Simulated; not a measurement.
Program: an electronic-structure code.

Input file:

```yaml
crystal:
  lattice:
    - [-2.67718, -4.637011, 0.0]
    - [8.031539, -4.637011, 0.0]
    - [0.0, 0.0, 8.373389]
  atoms:
    - { symbol: Ta, position: [0.55085706, 0.47199921, -0.02374224] }
    - { symbol: Tl, position: [0.40337147, 0.58524456, 0.51877025] }
    - { symbol: P, position: [0.04701431, 0.3216397, 0.19874329] }
    - { symbol: P, position: [0.02935614, 0.63754765, 0.78965927] }
    - { symbol: O, position: [0.81547928, 0.52274828, 0.83871365] }
    - { symbol: O, position: [1.01303016, 0.77433357, 0.90378856] }
    - { symbol: O, position: [0.28705958, 0.56245376, 0.82606333] }
    - { symbol: O, position: [0.99783813, 0.16466298, 0.12923138] }
    - { symbol: O, position: [0.81376119, 0.42249587, 0.13237066] }
    - { symbol: O, position: [0.25321925, 0.39765148, 0.09628545] }
    - { symbol: O, position: [0.09701067, 0.30424645, 0.36955686] }
    - { symbol: O, position: [-0.06197691, 0.66906757, 0.62550033] }
    - { symbol: Ta, position: [0.01761495, -0.01628934, 0.00757713] }
    - { symbol: Tl, position: [-0.00903775, -0.00322307, 0.51759785] }
    - { symbol: P, position: [0.52117349, 0.8155667, 0.18463451] }
    - { symbol: P, position: [0.51776559, 0.13404248, 0.78297874] }
    - { symbol: O, position: [0.25482106, 0.08449788, 0.84668742] }
    - { symbol: O, position: [0.5164173, 0.29332488, 0.83402899] }
    - { symbol: O, position: [0.7454983, 0.05135678, 0.88114887] }
    - { symbol: O, position: [0.52709593, 0.66523005, 0.08945429] }
    - { symbol: O, position: [0.31203951, 0.91477447, 0.11806065] }
    - { symbol: O, position: [0.78097316, 0.88757246, 0.14504858] }
    - { symbol: O, position: [0.50423081, 0.80585003, 0.3654332] }
    - { symbol: O, position: [0.49568951, 0.10943323, 0.60202089] }
basis:
  ecutwfc: 420.0
kpoints:
  mp_grid: { grid: [2, 1, 1] }
hamiltonian:
  xc: pbesol
scf:
  occupations: { method: fermi_dirac, width: 0.05 }
  lower_state_search: "off"
  max_iter: 66
md:
  timestep: 4.5
  n_steps: 25
  ensemble: berendsen
  temperature: 1440.0
  initial_velocities: maxwell_boltzmann
  seed: 891396
  friction: 0.01
```

Launched with:

```bash
$ dft run input.yaml --threads 1 --pin off --max-ram 3072MiB --backend cpu --events-out ev --progress --plain --runs-dir out
```

Task: Does this input run?

Result: The program refused the input.

```
Error: YAML parse error: error: line 44 column 13: unknown variant `berendsen`, expected one of nve, nve_milne, nvt_langevin, nvt_nose_hoover, npt_langevin
  --> <input>:44:13
   |
42 |   timestep: 4.5
43 |   n_steps: 25
44 |   ensemble: berendsen
   |             ^ unknown variant `berendsen`, expected one of nve, nve_milne, nvt_langevin, nvt_nose_hoover, npt_langevin
45 |   temperature: 1440.0
46 |   initial_velocities: maxwell_boltzmann
```

Time and hardware: the PBEsol dynamics run behind this (24 atoms in its input) lasted 0.02 s of wall time on one thread of Arm Neoverse V1. The host was shared, and the program was a development build.
